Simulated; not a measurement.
# CoGe: a one-atom displacement scan, part 2 of 2

This session takes CoGe and sets out to measure how stiffly atom 5 (Ge) is held.

DFT PBEsol, scalar-relativistic, plane waves, PAW. The steps go on from the part before.

## Step 5: x = 0.080 Å

The input, input.yaml:

```yaml
crystal:
  lattice:
    - [5.7594729723, -1.8566766999, -0.006022416]
    - [5.7594729723, 1.8566766999, -0.006022416]
    - [-0.8013369218, 0.0, 4.7974275976]
  atoms:
    - { symbol: Co, position: [0.0, 0.0, 0.0] }
    - { symbol: Co, position: [0.0, 0.0, 0.5] }
    - { symbol: Co, position: [0.8027816949, 0.8027816949, 0.6729854778] }
    - { symbol: Co, position: [0.1972183051, 0.1972183051, 0.3270145222] }
    - { symbol: Ge, position: [0.7950881078, 0.8381758462, 0.1810615451] }
    - { symbol: Ge, position: [0.183368023, 0.183368023, 0.8189384549] }
    - { symbol: Ge, position: [0.5695692597, 0.5695692597, 0.2814340427] }
    - { symbol: Ge, position: [0.4304307403, 0.4304307403, 0.7185659573] }
basis:
  ecutwfc: 420
kpoints:
  mp_grid: { grid: [12, 12, 8] }
hamiltonian:
  xc: pbesol
scf:
  occupations: { method: gaussian, width: 0.15 }
output:
  forces: true
  stress: true
  eigenvalues: true
```

Launch:

```bash
> dft run input.yaml --threads 2 --pin off --max-ram 5120MiB --backend cpu --events-out ev --progress --plain --runs-dir out
```

The program printed:

```text
Warning: RAYON_NUM_THREADS=2 ignored (pool sized by the plan → 2); use --threads N
Engine: dft, aarch64-unknown-linux-gnu
Pseudopotentials: kind: paw
Pseudopotential: Co, paw, valence charge 17, recommended cutoff 420 eV (normal), Co.paw
Pseudopotential: Ge, paw, valence charge 14, recommended cutoff 420 eV (normal), Ge.paw
Functional definition: PBEsol
  exchange = pbesol_x
  correlation = pbesol_c
Crystal: 8 atoms, lattice volume = 102.584 Å³
Basis set: ecut = 420 eV, 1997 PW (Γ), exchange–correlation on 90×90×72 points (8 copies of the dense FFT grid, shifted against one another)
Bands: 75, of which v1, the nominal top of the filled ones, is band 62 counted from 1 (61 counted from 0)
Symmetry: 1 space group operations
Space group: P1 (ITA 1), of the structure as read, at distance tolerance 4.7e-5 Å
k-points: 580 of 1152 (time reversal used)
Non-local potential: Co, projectors of the file, l = 0: 3, l = 1: 2, l = 2: 3, l = 3: 1
Non-local potential: Ge, projectors of the file, l = 0: 2, l = 1: 2, l = 2: 3, l = 3: 1
PAW form: soft (Blöchl's): semilocal exchange-correlation on the pseudo side does not see the compensation charge
PAW frozen core: Co, regenerated for the run's functional, and the local potential with it (the file was generated under x = pbe(κ = 0.804, μ = 0.2195149727645171), c = pbe(β = 0.06672455060314922))
PAW frozen core: Ge, regenerated for the run's functional, and the local potential with it (the file was generated under x = pbe(κ = 0.804, μ = 0.2195149727645171), c = pbe(β = 0.06672455060314922))
PAW one-centre angular grid: Co, 590 points (default); XC on 64 Gauss nodes
PAW one-centre angular grid: Ge, 590 points (default); XC on 64 Gauss nodes
Initial density: superposition of atomic densities (neutral atoms: chi_scale 0, normalization atom), corrected by the library's trained network
Initial wavefunctions: pseudopotential atomic-orbital guess
Functional: x = pbesol(κ = 0.804, μ = 0.12345679012345678), c = pbesol(β = 0.046)
SCF iter   1: F=—  HF=-37388.331814 eV  |F-HF|=—  |Δ(HF+E_count)|=         —  Δρ=2.10e-2  dr2=3.23e-1  ethr=1.77e-3  ⟨swp⟩=5.2  Hψ=144736  notcnv=0  defer=447
preconditioner: auto → Kerker (q_TF=auto, 2.816 Å⁻¹)  [metal: Δε(μ)=0.002 eV  Ē_g=16.475 eV  σ=0.150 eV  W_gap=0.01  n_scr=38 (ndim 8)  ℏωp=35.2 eV  f_vac=0.004  D(μ)=3.98/eV (n_scr^D=34)]
SCF iter   2: F=—  HF=-37388.302856 eV  |F-HF|=—  |Δ(HF+E_count)|=   2.90e-2  Δρ=7.51e-3  dr2=5.45e-2  ethr=2.60e-4  ⟨swp⟩=2.0  Hψ=53666  notcnv=0  defer=618
SCF iter   3: F=—  HF=-37388.298521 eV  |F-HF|=—  |Δ(HF+E_count)|=   4.34e-3  Δρ=1.66e-3  dr2=4.78e-3  ethr=4.39e-5  ⟨swp⟩=1.1  Hψ=40731  notcnv=0  defer=618
SCF iter   4: F=—  HF=-37388.298049 eV  |F-HF|=—  |Δ(HF+E_count)|=   4.72e-4  Δρ=4.50e-4  dr2=4.45e-4  ethr=3.85e-6  ⟨swp⟩=2.2  Hψ=67273  notcnv=0  defer=618
SCF iter   5: F=—  HF=-37388.298024 eV  |F-HF|=—  |Δ(HF+E_count)|=   2.51e-5  Δρ=2.78e-4  dr2=8.46e-5  ethr=3.59e-7  ⟨swp⟩=2.2  Hψ=69186  notcnv=0  defer=618
SCF iter   6: F=—  HF=-37388.298030 eV  |F-HF|=—  |Δ(HF+E_count)|=   5.80e-6  Δρ=9.14e-5  dr2=9.39e-6  ethr=6.82e-8  ⟨swp⟩=2.0  Hψ=69725  notcnv=0  defer=618
SCF iter   7: F=—  HF=-37388.298030 eV  |F-HF|=—  |Δ(HF+E_count)|=   8.88e-7  Δρ=4.35e-5  dr2=2.57e-6  ethr=7.57e-9  ⟨swp⟩=2.0  Hψ=75027  notcnv=0  defer=618
SCF iter   8: F=—  HF=-37388.298030 eV  |F-HF|=—  |Δ(HF+E_count)|=   2.24e-7  Δρ=1.82e-5  dr2=3.47e-7  ethr=2.07e-9  ⟨swp⟩=1.7  Hψ=44506  notcnv=0  defer=618
SCF iter   9: F=-37388.298030 eV  HF=-37388.298030 eV  |F-HF|=2.12e-8  |Δ(HF+E_count)|=   2.94e-8  Δρ=4.92e-6  dr2=3.48e-8  ethr=8.06e-11  ⟨swp⟩=8.6  Hψ=162130  notcnv=0
SCF 1 converged in 9 iterations: F = -37388.298030 eV  dr2 = 3.48e-8
SCF converged after 9 iterations
Free energy (F): -37388.298030 eV
Harris-Foulkes:  -37388.298030 eV  (|F-HF|=2.12e-8)
Internal energy: -37388.252836 eV  (E = F + TS)
E sigma→0 (E₀):  -37388.275433 eV
Entropy (-TS):   -0.045194 eV (-5.649 meV/atom)
Fermi energy:    16.087995 eV
--- Per-component energies (eV) ---
  E_band       = -1304.156053
  E_kinetic    = 2284.178862
  E_local      = -20924.487525  (includes V_loc(G=0)·N_el)
  E_nonlocal   = 3519.810996
  E_hartree    = 9065.088147
  E_xc         = -938.562834
  E_vxc        = -1087.439175  (∫ρ·V_xc dr)
  E_paw        = -13860.632120  (= ΣΔE_a)
  E_vpaw       = -3226.393613  (= ΣTr[D̂ρ^β])
  E_aug_tail   = 0.001457  (compensation charges beyond the density's cutoff)
  E_ewald      = -16538.075242
  E_core_change = 4.425422  (= ΣΔE_core)
  E_smearing   = -0.045194  (= −TS)
  E_closure    = -0.000000  (closes the sum)
  Σ components = -37388.298030   (vs F -37388.298030, Δ=0.00e0)
--- Forces (eV/Å), atoms counted from 1 ---
  atom   1  Co    -0.00639567     0.02974651     0.00299262
  atom   2  Co    -0.00424222     0.00841700    -0.00364437
  atom   3  Co    -0.00201068     0.00938666     0.01708627
  atom   4  Co    -0.02923645     0.13384866    -0.00253540
  atom   5  Ge     0.03688656    -0.36712102    -0.00846989
  atom   6  Ge     0.00028758     0.11147591    -0.00613898
  atom   7  Ge     0.03643572     0.02659342     0.00959335
  atom   8  Ge    -0.03172528     0.04765063    -0.00888362
  max |Σ_I F_I| component: 2.23e-6 eV/Å
--- Stress (GPa, compression-positive) ---
        0.199487      -0.324284      -0.159511
       -0.324284       0.083711      -0.034826
       -0.159511      -0.034826       0.028000
  P = ⅓ Tr σ = 0.1037 GPa (1.037 kbar)
--- Band table (eV; the first three rows and the last of 580) ---
  k-point 0: bands = ["-78.3396", "-78.2911", "-78.2107", "-78.2029", "-41.9663", "-41.8150", "-41.7856", "-41.7549", "-41.7368", "-41.7289", "-41.7134", "-41.6666", "-41.6628", "-41.6369", "-41.6216", "-41.5904", "-8.4402", "-8.4117", "-8.4058", "-8.3957", "-8.3914", "-8.3699", "-8.3620", "-8.3505", "-8.3480", "-8.3456", "-8.3423", "-8.3366", "-8.3285", "-8.3222", "-8.3167", "-8.3051", "-8.3026", "-8.2902", "-8.2803", "-8.2687", "3.0483", "6.7839", "7.3996", "8.1761", "10.3053", "10.9575", "11.8989", "12.1762", "12.5178", "12.8942", "13.0521", "13.2497", "13.5151", "13.5378", "13.6357", "13.9493", "14.4078", "14.8386", "14.8976", "15.0519", "15.1459", "15.1962", "15.5941", "15.6079", "15.9590", "16.6798", "17.0308", "17.0473", "17.6782", "17.8920", "18.5828", "20.1827", "20.5501", "20.8190", "21.8666", "21.9336", "22.2827", "22.9086", "23.6208"]
  k-point 1: bands = ["-78.3390", "-78.2917", "-78.2108", "-78.2029", "-41.9584", "-41.8164", "-41.7862", "-41.7540", "-41.7367", "-41.7298", "-41.7155", "-41.6707", "-41.6630", "-41.6357", "-41.6214", "-41.5915", "-8.4407", "-8.4095", "-8.4054", "-8.4000", "-8.3898", "-8.3683", "-8.3639", "-8.3521", "-8.3476", "-8.3434", "-8.3418", "-8.3367", "-8.3278", "-8.3218", "-8.3158", "-8.3059", "-8.3026", "-8.2901", "-8.2800", "-8.2683", "3.1490", "6.7509", "7.2821", "7.9746", "10.6359", "10.7453", "11.9398", "12.0745", "12.6630", "12.8427", "13.0363", "13.2663", "13.5237", "13.5668", "13.6934", "13.9297", "14.3361", "14.7901", "14.8791", "14.9472", "15.1444", "15.4105", "15.5198", "15.7588", "15.8768", "16.7247", "17.0161", "17.2925", "17.3604", "18.0103", "19.0698", "20.0215", "20.5412", "20.8769", "21.7097", "21.7862", "21.8453", "22.7871", "23.4239"]
  k-point 2: bands = ["-78.3377", "-78.2931", "-78.2108", "-78.2028", "-41.9363", "-41.8224", "-41.7873", "-41.7516", "-41.7367", "-41.7325", "-41.7222", "-41.6802", "-41.6629", "-41.6328", "-41.6208", "-41.5943", "-8.4406", "-8.4116", "-8.4047", "-8.4009", "-8.3876", "-8.3682", "-8.3638", "-8.3563", "-8.3483", "-8.3437", "-8.3372", "-8.3347", "-8.3261", "-8.3207", "-8.3142", "-8.3080", "-8.3028", "-8.2896", "-8.2796", "-8.2676", "3.4484", "6.3009", "7.0321", "8.1319", "10.1882", "11.0543", "11.9416", "12.0570", "12.7261", "12.8040", "13.1902", "13.3517", "13.4669", "13.5938", "13.8008", "13.8818", "14.2961", "14.5870", "14.8541", "15.0012", "15.1231", "15.4806", "15.5067", "15.6537", "16.0232", "16.8033", "17.2042", "17.2334", "17.7310", "18.5298", "19.4283", "19.9224", "20.0351", "20.8975", "20.9733", "21.4775", "22.0835", "22.5860", "23.5600"]
  k-point 579: bands = ["-78.3356", "-78.2952", "-78.2110", "-78.2027", "-41.8811", "-41.8527", "-41.7861", "-41.7474", "-41.7415", "-41.7366", "-41.7335", "-41.6950", "-41.6632", "-41.6310", "-41.6192", "-41.5935", "-8.4337", "-8.4287", "-8.4084", "-8.3879", "-8.3781", "-8.3753", "-8.3708", "-8.3564", "-8.3483", "-8.3406", "-8.3366", "-8.3336", "-8.3223", "-8.3176", "-8.3155", "-8.3049", "-8.3023", "-8.2893", "-8.2804", "-8.2674", "5.2087", "5.3309", "5.5733", "6.8727", "11.5533", "11.8672", "12.3670", "12.5349", "12.5879", "12.8036", "13.0502", "13.1892", "13.5137", "13.7814", "13.8124", "13.9618", "13.9722", "14.7699", "14.8692", "14.9689", "15.0505", "15.1311", "15.2940", "15.7359", "16.4963", "17.0347", "17.2595", "17.5465", "17.8851", "18.8786", "19.5431", "19.6270", "20.4264", "20.5079", "20.6680", "21.6694", "22.0572", "22.7069", "22.7214"]
```

Wall time 4.3 min (2 threads of Arm Neoverse V1, shared host); peak memory 2.9 GiB.

## Step 6: x = -0.060 Å

input.yaml, as its differences from that of step 5:

```diff
@@ -10,3 +10,3 @@
     - { symbol: Co, position: [0.1972183051, 0.1972183051, 0.3270145222] }
-    - { symbol: Ge, position: [0.7950881078, 0.8381758462, 0.1810615451] }
+    - { symbol: Ge, position: [0.8327898789, 0.8004740751, 0.1810615451] }
     - { symbol: Ge, position: [0.183368023, 0.183368023, 0.8189384549] }
```

Launch:

```bash
> dft run input.yaml --threads 2 --pin off --max-ram 5120MiB --backend cpu --events-out ev --progress --plain --runs-dir out
```

The program printed:

```text
Warning: RAYON_NUM_THREADS=2 ignored (pool sized by the plan → 2); use --threads N
Engine: dft, aarch64-unknown-linux-gnu
Pseudopotentials: kind: paw
Pseudopotential: Co, paw, valence charge 17, recommended cutoff 420 eV (normal), Co.paw
Pseudopotential: Ge, paw, valence charge 14, recommended cutoff 420 eV (normal), Ge.paw
Functional definition: PBEsol
  exchange = pbesol_x
  correlation = pbesol_c
Crystal: 8 atoms, lattice volume = 102.584 Å³
Basis set: ecut = 420 eV, 1997 PW (Γ), exchange–correlation on 90×90×72 points (8 copies of the dense FFT grid, shifted against one another)
Bands: 75, of which v1, the nominal top of the filled ones, is band 62 counted from 1 (61 counted from 0)
Symmetry: 1 space group operations
Space group: P1 (ITA 1), of the structure as read, at distance tolerance 4.7e-5 Å
k-points: 580 of 1152 (time reversal used)
Non-local potential: Co, projectors of the file, l = 0: 3, l = 1: 2, l = 2: 3, l = 3: 1
Non-local potential: Ge, projectors of the file, l = 0: 2, l = 1: 2, l = 2: 3, l = 3: 1
PAW form: soft (Blöchl's): semilocal exchange-correlation on the pseudo side does not see the compensation charge
PAW frozen core: Co, regenerated for the run's functional, and the local potential with it (the file was generated under x = pbe(κ = 0.804, μ = 0.2195149727645171), c = pbe(β = 0.06672455060314922))
PAW frozen core: Ge, regenerated for the run's functional, and the local potential with it (the file was generated under x = pbe(κ = 0.804, μ = 0.2195149727645171), c = pbe(β = 0.06672455060314922))
PAW one-centre angular grid: Co, 590 points (default); XC on 64 Gauss nodes
PAW one-centre angular grid: Ge, 590 points (default); XC on 64 Gauss nodes
Initial density: superposition of atomic densities (neutral atoms: chi_scale 0, normalization atom), corrected by the library's trained network
Initial wavefunctions: pseudopotential atomic-orbital guess
Functional: x = pbesol(κ = 0.804, μ = 0.12345679012345678), c = pbesol(β = 0.046)
SCF iter   1: F=—  HF=-37388.338235 eV  |F-HF|=—  |Δ(HF+E_count)|=         —  Δρ=2.10e-2  dr2=3.23e-1  ethr=1.77e-3  ⟨swp⟩=5.2  Hψ=144725  notcnv=0  defer=447
preconditioner: auto → Kerker (q_TF=auto, 2.816 Å⁻¹)  [metal: Δε(μ)=0.001 eV  Ē_g=16.475 eV  σ=0.150 eV  W_gap=0.00  n_scr=38 (ndim 8)  ℏωp=35.2 eV  f_vac=0.004  D(μ)=3.97/eV (n_scr^D=34)]
SCF iter   2: F=—  HF=-37388.309275 eV  |F-HF|=—  |Δ(HF+E_count)|=   2.90e-2  Δρ=7.51e-3  dr2=5.45e-2  ethr=2.61e-4  ⟨swp⟩=2.0  Hψ=53664  notcnv=0  defer=625
SCF iter   3: F=—  HF=-37388.304935 eV  |F-HF|=—  |Δ(HF+E_count)|=   4.34e-3  Δρ=1.66e-3  dr2=4.78e-3  ethr=4.40e-5  ⟨swp⟩=1.1  Hψ=40747  notcnv=0  defer=625
SCF iter   4: F=—  HF=-37388.304462 eV  |F-HF|=—  |Δ(HF+E_count)|=   4.72e-4  Δρ=4.50e-4  dr2=4.45e-4  ethr=3.86e-6  ⟨swp⟩=2.2  Hψ=67207  notcnv=0  defer=625
SCF iter   5: F=—  HF=-37388.304435 eV  |F-HF|=—  |Δ(HF+E_count)|=   2.69e-5  Δρ=2.79e-4  dr2=8.45e-5  ethr=3.58e-7  ⟨swp⟩=2.2  Hψ=69439  notcnv=0  defer=625
SCF iter   6: F=—  HF=-37388.304444 eV  |F-HF|=—  |Δ(HF+E_count)|=   8.93e-6  Δρ=9.15e-5  dr2=9.40e-6  ethr=6.81e-8  ⟨swp⟩=2.1  Hψ=69725  notcnv=0  defer=625
SCF iter   7: F=—  HF=-37388.304445 eV  |F-HF|=—  |Δ(HF+E_count)|=   8.88e-7  Δρ=4.35e-5  dr2=2.57e-6  ethr=7.58e-9  ⟨swp⟩=2.0  Hψ=75028  notcnv=0  defer=625
SCF iter   8: F=—  HF=-37388.304445 eV  |F-HF|=—  |Δ(HF+E_count)|=   2.24e-7  Δρ=1.83e-5  dr2=3.49e-7  ethr=2.08e-9  ⟨swp⟩=1.7  Hψ=44522  notcnv=0  defer=625
SCF iter   9: F=-37388.304445 eV  HF=-37388.304445 eV  |F-HF|=2.13e-8  |Δ(HF+E_count)|=   2.95e-8  Δρ=4.93e-6  dr2=3.49e-8  ethr=8.06e-11  ⟨swp⟩=8.6  Hψ=162225  notcnv=0
SCF 1 converged in 9 iterations: F = -37388.304445 eV  dr2 = 3.49e-8
SCF converged after 9 iterations
Free energy (F): -37388.304445 eV
Harris-Foulkes:  -37388.304445 eV  (|F-HF|=2.13e-8)
Internal energy: -37388.259296 eV  (E = F + TS)
E sigma→0 (E₀):  -37388.281871 eV
Entropy (-TS):   -0.045148 eV (-5.644 meV/atom)
Fermi energy:    16.088211 eV
--- Per-component energies (eV) ---
  E_band       = -1304.140461
  E_kinetic    = 2284.161175
  E_local      = -20923.925073  (includes V_loc(G=0)·N_el)
  E_nonlocal   = 3519.800275
  E_hartree    = 9064.821989
  E_xc         = -938.557043
  E_vxc        = -1087.432031  (∫ρ·V_xc dr)
  E_paw        = -13860.628459  (= ΣΔE_a)
  E_vpaw       = -3226.386854  (= ΣTr[D̂ρ^β])
  E_aug_tail   = 0.001456  (compensation charges beyond the density's cutoff)
  E_ewald      = -16538.359039
  E_core_change = 4.425422  (= ΣΔE_core)
  E_smearing   = -0.045148  (= −TS)
  E_closure    = -0.000000  (closes the sum)
  Σ components = -37388.304445   (vs F -37388.304445, Δ=0.00e0)
--- Forces (eV/Å), atoms counted from 1 ---
  atom   1  Co    -0.00360507    -0.02227793     0.00168675
  atom   2  Co    -0.00239256    -0.00624700    -0.00205637
  atom   3  Co    -0.00074031    -0.00697589     0.01637868
  atom   4  Co    -0.01680464    -0.09976025    -0.00820385
  atom   5  Ge     0.01657907     0.27450061    -0.00716215
  atom   6  Ge     0.00431144    -0.08359660    -0.00104130
  atom   7  Ge     0.03494699    -0.01990796     0.00935709
  atom   8  Ge    -0.03229513    -0.03573333    -0.00895886
  max |Σ_I F_I| component: 1.65e-6 eV/Å
--- Stress (GPa, compression-positive) ---
        0.171623       0.241777      -0.153566
        0.241777       0.045469       0.026507
       -0.153567       0.026507       0.009393
  P = ⅓ Tr σ = 0.0755 GPa (0.755 kbar)
--- Band table (eV; the first three rows and the last of 580) ---
  k-point 0: bands = ["-78.3397", "-78.2913", "-78.2106", "-78.2030", "-41.9665", "-41.8151", "-41.7855", "-41.7550", "-41.7359", "-41.7287", "-41.7132", "-41.6668", "-41.6633", "-41.6365", "-41.6227", "-41.5909", "-8.4401", "-8.4114", "-8.4047", "-8.3957", "-8.3905", "-8.3697", "-8.3620", "-8.3505", "-8.3474", "-8.3456", "-8.3423", "-8.3362", "-8.3279", "-8.3216", "-8.3160", "-8.3049", "-8.3020", "-8.2900", "-8.2790", "-8.2695", "3.0493", "6.7852", "7.4000", "8.1757", "10.3061", "10.9569", "11.8989", "12.1772", "12.5182", "12.8949", "13.0539", "13.2506", "13.5167", "13.5357", "13.6339", "13.9486", "14.4092", "14.8468", "14.8922", "15.0522", "15.1451", "15.1928", "15.5948", "15.6068", "15.9594", "16.6799", "17.0274", "17.0478", "17.6780", "17.8924", "18.5828", "20.2064", "20.5534", "20.7917", "21.8656", "21.9319", "22.2822", "22.9082", "23.6209"]
  k-point 1: bands = ["-78.3392", "-78.2919", "-78.2106", "-78.2030", "-41.9586", "-41.8166", "-41.7861", "-41.7541", "-41.7357", "-41.7296", "-41.7154", "-41.6710", "-41.6634", "-41.6352", "-41.6226", "-41.5919", "-8.4407", "-8.4090", "-8.4044", "-8.3999", "-8.3890", "-8.3681", "-8.3639", "-8.3519", "-8.3474", "-8.3431", "-8.3419", "-8.3363", "-8.3272", "-8.3211", "-8.3152", "-8.3057", "-8.3021", "-8.2898", "-8.2788", "-8.2691", "3.1499", "6.7523", "7.2824", "7.9747", "10.6358", "10.7455", "11.9399", "12.0757", "12.6633", "12.8430", "13.0373", "13.2668", "13.5263", "13.5635", "13.6929", "13.9286", "14.3364", "14.7914", "14.8867", "14.9395", "15.1442", "15.4096", "15.5198", "15.7586", "15.8773", "16.7252", "17.0142", "17.2922", "17.3594", "18.0102", "19.0730", "20.0377", "20.5265", "20.8732", "21.7242", "21.7833", "21.8294", "22.7855", "23.4264"]
  k-point 2: bands = ["-78.3378", "-78.2933", "-78.2107", "-78.2029", "-41.9365", "-41.8226", "-41.7873", "-41.7517", "-41.7354", "-41.7323", "-41.7224", "-41.6804", "-41.6632", "-41.6321", "-41.6222", "-41.5948", "-8.4406", "-8.4113", "-8.4036", "-8.4008", "-8.3868", "-8.3679", "-8.3638", "-8.3561", "-8.3482", "-8.3434", "-8.3369", "-8.3346", "-8.3254", "-8.3200", "-8.3135", "-8.3078", "-8.3023", "-8.2892", "-8.2786", "-8.2682", "3.4494", "6.3019", "7.0328", "8.1321", "10.1884", "11.0541", "11.9434", "12.0566", "12.7261", "12.8037", "13.1906", "13.3522", "13.4665", "13.5932", "13.8022", "13.8791", "14.2957", "14.5863", "14.8576", "14.9992", "15.1229", "15.4811", "15.5060", "15.6534", "16.0240", "16.8040", "17.2058", "17.2305", "17.7307", "18.5296", "19.4470", "19.9148", "20.0262", "20.9015", "20.9687", "21.4741", "22.0805", "22.5863", "23.5653"]
  k-point 579: bands = ["-78.3357", "-78.2954", "-78.2109", "-78.2028", "-41.8812", "-41.8530", "-41.7861", "-41.7471", "-41.7405", "-41.7368", "-41.7334", "-41.6954", "-41.6634", "-41.6301", "-41.6209", "-41.5940", "-8.4337", "-8.4287", "-8.4073", "-8.3871", "-8.3780", "-8.3752", "-8.3706", "-8.3561", "-8.3483", "-8.3403", "-8.3364", "-8.3333", "-8.3212", "-8.3173", "-8.3151", "-8.3042", "-8.3018", "-8.2888", "-8.2798", "-8.2679", "5.2108", "5.3312", "5.5737", "6.8732", "11.5526", "11.8675", "12.3676", "12.5350", "12.5877", "12.8046", "13.0504", "13.1881", "13.5122", "13.7814", "13.8123", "13.9611", "13.9721", "14.7701", "14.8692", "14.9694", "15.0501", "15.1306", "15.2940", "15.7358", "16.4958", "17.0353", "17.2609", "17.5460", "17.8850", "18.8786", "19.5431", "19.6301", "20.4325", "20.5060", "20.6657", "21.7049", "22.0157", "22.7070", "22.7198"]
```

It took 4.3 min on 2 threads of Arm Neoverse V1, shared host; peak memory 2.9 GiB.

## Step 7: The scan collected

All points in order; energies are free energies above the reference cell:

```csv
x (Å),ΔE (meV/cell),force on the moved atoms (eV/Å),pressure (GPa)
-0.100,22.9,0.461,0.1
-0.060,8.2,0.275,0.1
0.000,0.0,0.000,0.0
0.080,14.6,-0.367,0.1
```

## Step 8: Results

This closing draws on all 2 parts.

| quantity | value |
| --- | --- |
| force constant along x, from the points at -0.060, 0 and 0.080 Å | 4.58 eV/Å² |

Near the site the force constant is 4.58 eV/Å²; for the mass of Ge against a rigid frame that is a vibration of about 131 cm⁻¹. No sampled point lies below the undisturbed cell. Spin polarisation is off in the runs that give these values; a magnetic solution could lie lower.
